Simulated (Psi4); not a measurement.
# SiHCl3 (trichlorosilane) at wB97X/def2-SVPD

Aim: the vertical singlet–triplet gap of SiHCl3 (trichlorosilane) at wB97X/def2-SVPD, from 2 runs. 

Program for the calculation: Psi4 1.11.

2 further runs of the same task are left out: 1 that didn't finish, 1 set aside as unsound or not needed. Runs told in other sessions of the task aren't counted.

**What was measured.**

From NIST CCCBDB, for the gas: dipole moment 0.86 D.

The results are compared with them further down.

### Step 1. The molecule

The species is SiHCl3 (5 atoms), meant as a singlet with charge 0. As SMILES, `Cl[SiH](Cl)Cl`. Geometry: relaxed at PBE0-D4/def2-TZVP.

Bond lengths: Cl1–Si2 2.030 Å, Si2–Cl3 2.030 Å, Si2–Cl4 2.030 Å, Si2–H5 1.469 Å. Angles: Cl1–Si2–Cl3 109.5°, Cl1–Si2–Cl4 109.5°, Cl3–Si2–Cl4 109.5°, Cl1–Si2–H5 109.5°, Cl3–Si2–H5 109.4°, Cl4–Si2–H5 109.4°.

### Step 2. Energy and gradient at wB97X/def2-SVPD

cl3hsi.dat

```
memory 2200 MB

molecule molecule1 {
  0 1
  Cl     1.690930    -0.571430     0.891880
  Si    -0.081300    -0.012690     0.075440
  Cl     0.017700     1.933700    -0.491290
  Cl    -0.476020    -1.170520    -1.544190
  H     -1.151310    -0.179060     1.068150
  symmetry c1
  no_reorient
  no_com
}

set basis def2-SVPD
set puream true
set e_convergence 1e-09
set d_convergence 1e-08
set scf_type pk
set dft_radial_points 99
set dft_spherical_points 590

e, wfn = gradient('wb97x', return_wfn=True)
print_variables()
```

Command:

```console
$ psi4 -i cl3hsi.dat -o cl3hsi.out -n 1
```

cl3hsi.out:

```text
[...]
  Running in c1 symmetry.
[...]
  Nuclear repulsion =  338.990847764318517
[...]
  Multiplicity = 1
[...]
  Nalpha       = 33
  Nbeta        = 33
[...]
    Number of basis functions: 113
[...]
   @RKS iter   1: -1670.29198106948093    2.91996e-02   2.49005e-03 DIIS/ADIIS
[...]
   @RKS iter  10: -1670.33329202499863   -1.45519e-11   2.59278e-09 DIIS
[...]
    Orbital Energies [Eh]
    ---------------------
    Doubly Occupied:
       1A   -101.507231     2A   -101.507222     3A   -101.507219
       4A    -66.246456     5A     -9.578233     6A     -9.578231
       7A     -9.578221     8A     -7.344356     9A     -7.344351
      10A     -7.344349    11A     -7.337502    12A     -7.337499
      13A     -7.337475    14A     -7.337461    15A     -7.337451
      16A     -7.337448    17A     -5.502775    18A     -3.863902
      19A     -3.863901    20A     -3.860153    21A     -1.014995
      22A     -0.973503    23A     -0.973502    24A     -0.678016
      25A     -0.552220    26A     -0.549813    27A     -0.549811
      28A     -0.477417    29A     -0.477416    30A     -0.453303
      31A     -0.453301    32A     -0.445882    33A     -0.437539
[...]
  @RKS Final Energy: -1670.33329202499863
   => Energetics <=
    Nuclear Repulsion Energy =            338.9908477643185165
    One-Electron Energy =               -2982.1842057957142060
    Two-Electron Energy =                1053.7133141880299263
    DFT Exchange-Correlation Energy =     -80.8532481816328783
    Empirical Dispersion Energy =           0.0000000000000000
    VV10 Nonlocal Energy =                  0.0000000000000000
    Total Energy =                      -1670.3332920249986273
[...]
 Multipole Moments:
 ------------------------------------------------------------------------------------
     Multipole            Electronic (a.u.)      Nuclear  (a.u.)        Total (a.u.)
 ------------------------------------------------------------------------------------
 L = 1.  Multiply by 2.5417464519 to convert [e a0] to [Debye]
 Dipole X            :        -35.5397193           35.2714736           -0.2682458
 Dipole Y            :         -5.5277062            5.4859316           -0.0417746
 Dipole Z            :         32.9730816          -32.7241794            0.2489022
 Magnitude           :                                                    0.3683113
[...]
  -Total Gradient:
     Atom            X                  Y                   Z
    ------   -----------------  -----------------  -----------------
       1       -0.007623767546     0.002239436882    -0.003015655818
       2        0.006627386608     0.001031816593    -0.006147767467
       3       -0.000777623689    -0.008043324539     0.002669848405
       4        0.001260592844     0.004696630626     0.006972581723
       5        0.000840360333     0.000139675948    -0.000782154099
[...]
```

It took 24 s on 1 thread of AMD EPYC 9R45 (Zen 5), shared host; peak memory 0.93 GiB.

### Step 3. The triplet: the energy at U-wB97X/def2-SVPD

job.json

```json
{
  "schema_name": "qcschema_input",
  "schema_version": 1,
  "molecule": {
    "schema_name": "qcschema_molecule",
    "schema_version": 2,
    "symbols": ["Cl", "Si", "Cl", "Cl", "H"],
    "geometry": [3.1953946, -1.0798462, 1.68540894, -0.15363473, -0.02398062, 0.14256094, 0.03344815, 3.65416341, -0.92840355, -0.89954743, -2.21196222, -2.91809618, -2.17566058, -0.33837436, 2.01851096],
    "molecular_charge": 0,
    "molecular_multiplicity": 3,
    "fix_symmetry": "c1"
  },
  "driver": "energy",
  "model": {
    "method": "wb97x",
    "basis": "def2-SVPD"
  },
  "keywords": {
    "reference": "uks",
    "puream": true,
    "e_convergence": 1e-09,
    "d_convergence": 1e-08,
    "scf_type": "pk",
    "dft_radial_points": 99,
    "dft_spherical_points": 590,
    "maxiter": 100
  }
}
```

Command:

```console
$ psi4 --qcschema job.json -n 1 --memory 2200MB
```

stdout:

```text
[...]
  Running in c1 symmetry.
[...]
  Nuclear repulsion =  338.990847856864434
[...]
  Multiplicity = 3
[...]
  Nalpha       = 34
  Nbeta        = 32
[...]
    Number of basis functions: 113
[...]
   @UKS iter   1: -1669.97672845904481    3.44453e-01   2.42572e-03 DIIS/ADIIS
[...]
   @UKS iter  22: -1670.02327229299135   -2.77396e-11   9.59236e-09 DIIS
[...]
   @S^2 Observed:                2.012237722E+00
[...]
    Orbital Energies [Eh]
    ---------------------
    Alpha Occupied:
       1A   -101.514292     2A   -101.514179     3A   -101.514173
       4A    -66.182509     5A     -9.585163     6A     -9.585051
       7A     -9.585048     8A     -7.352167     9A     -7.352052
      10A     -7.352051    11A     -7.346338    12A     -7.346222
      13A     -7.346211    14A     -7.343488    15A     -7.343386
      16A     -7.343366    17A     -5.456216    18A     -3.814505
      19A     -3.814502    20A     -3.812604    21A     -1.023562
      22A     -0.985672    23A     -0.985600    24A     -0.710311
      25A     -0.585174    26A     -0.559707    27A     -0.559669
      28A     -0.489480    29A     -0.489471    30A     -0.483282
      31A     -0.466726    32A     -0.466691    33A     -0.445188
      34A     -0.143046
[...]
  @UKS Final Energy: -1670.02327229299135
   => Energetics <=
    Nuclear Repulsion Energy =            338.9908478568644341
    One-Electron Energy =               -2982.1669459847694270
    Two-Electron Energy =                1054.0035836965189446
    DFT Exchange-Correlation Energy =     -80.8507578616055014
    Empirical Dispersion Energy =           0.0000000000000000
    VV10 Nonlocal Energy =                  0.0000000000000000
    Total Energy =                      -1670.0232722929913507
  UHF NO Occupations:
  HONO-2 :   32  A 1.9975725
  HONO-1 :   33  A 1.0000000
[...]
 Multipole Moments:
 ------------------------------------------------------------------------------------
     Multipole            Electronic (a.u.)      Nuclear  (a.u.)        Total (a.u.)
 ------------------------------------------------------------------------------------
 L = 1.  Multiply by 2.5417464519 to convert [e a0] to [Debye]
 Dipole X            :          1.3762827           -1.6800177           -0.3037350
 Dipole Y            :          0.2150993           -0.2613269           -0.0462276
 Dipole Z            :         -1.2771429            1.5586836            0.2815407
 Magnitude           :                                                    0.4167219
[...]
```

The result, in JSON:

```text
{
 "driver": "energy",
 "model": {
  "method": "wb97x",
  "basis": "def2-SVPD"
 },
 "success": true,
 "return_result": -1670.0232722929914,
 "properties": {
  "calcinfo_nbasis": 113,
  "calcinfo_nmo": 113,
  "calcinfo_nalpha": 34,
  "calcinfo_nbeta": 32,
  "calcinfo_natom": 5,
  "nuclear_repulsion_energy": 338.99084785686443,
  "return_energy": -1670.0232722929914,
  "scf_one_electron_energy": -2982.1669459847694,
  "scf_two_electron_energy": 1054.003583696519,
  "scf_xc_energy": -80.8507578616055,
  "scf_dipole_moment": [-0.30373499142212945, -0.04622763808968361, 0.281540729268545],
  "scf_total_energy": -1670.0232722929914,
  "scf_iterations": 22
 }
}
```

It took 38 s on 1 thread of AMD EPYC 9R45 (Zen 5), shared host; peak memory 0.93 GiB.

### Step 4. What came out

Level: wB97X/def2-SVPD.

| quantity | value |
| --- | --- |
| singlet: total energy | -1670.33329 Eh |
| singlet: dipole moment | 0.94 D |
| singlet: HOMO energy | -11.91 eV |
| singlet: LUMO energy | 1.74 eV |
| singlet: HOMO–LUMO gap | 13.64 eV |
| singlet: largest force on an atom | 0.468 eV/Å |
| triplet: total energy | -1670.02327 Eh |
| triplet: dipole moment | 1.06 D |
| triplet: HOMO energy (highest over α and β) | -3.89 eV |
| triplet: ⟨S²⟩ | 2.012 |
| vertical energy of the triplet above the singlet | 8.436 eV |

In words: At this shape the triplet lies 8.44 eV (814 kJ/mol) above the singlet. The largest force (singlet) is 0.47 eV/Å: the shape isn't a stationary point for this species at this level. At wB97X/def2-SVPD: The measured dipole moment is 0.86 D (NIST CCCBDB); the computed value is 0.08 D (9 %) too high.
